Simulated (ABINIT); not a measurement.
InAg:

```
In Ag
1.0
     3.46479    0.00000    0.00000
     0.00000    3.46479    0.00000
     0.00000    0.00000    3.46479
In Ag
1 1
Direct
  0.50000 0.50000 0.50000
  0.00000 0.00000 0.00000
```

The cell comes from a database or a generator and needn't be the stable form of this composition.

* Program: ABINIT 10.8.3 (patched build)
* Task: relaxation of cell and atoms
* Functional: LDA
* Potentials or basis: PseudoDojo NC SR LDA v0.4.1 standard
* Cutoff: 1170 eV
* k mesh: 6 × 6 × 6
* Occupations: fermi-dirac, width 0.05 eV
* Spin: no spin polarisation

At the start: pressure -5.1 GPa; volume 20.80 Å³/atom.

Q: How do energy, volume and symmetry change on relaxing?

A: Over 5 steps the energy falls by 26.0 meV/atom and the volume is 19.26 Å³/atom (-7.4 %); space group Pm-3m (No. 221, to 0.05 Å).

The path:
```
step  energy change (eV)  largest force (eV/Å)  pressure (GPa)  volume (Å³)
   1              0.0000                0.0000           -5.12        41.59
   2             -0.0188                0.0000           -4.18        40.95
   3             -0.0517                0.0000            0.33        38.35
   4             -0.0519                0.0000           -0.02        38.52
   5             -0.0519                0.0000            0.00        38.52
```

Final structure:
```
In Ag
1.0
     3.37712    0.00000    0.00000
     0.00000    3.37712    0.00000
     0.00000    0.00000    3.37712
In Ag
1 1
Direct
  0.50000 0.50000 0.50000
  0.00000 0.00000 0.00000
```

Run time: the LDA cell relaxation behind this (2 atoms in its input) took 79 s of wall time on 4 MPI ranks of Arm Neoverse V1. Launch command: `mpirun --bind-to none -np 4 abinit run.abi > log 2>&1`. The host was shared with other jobs.
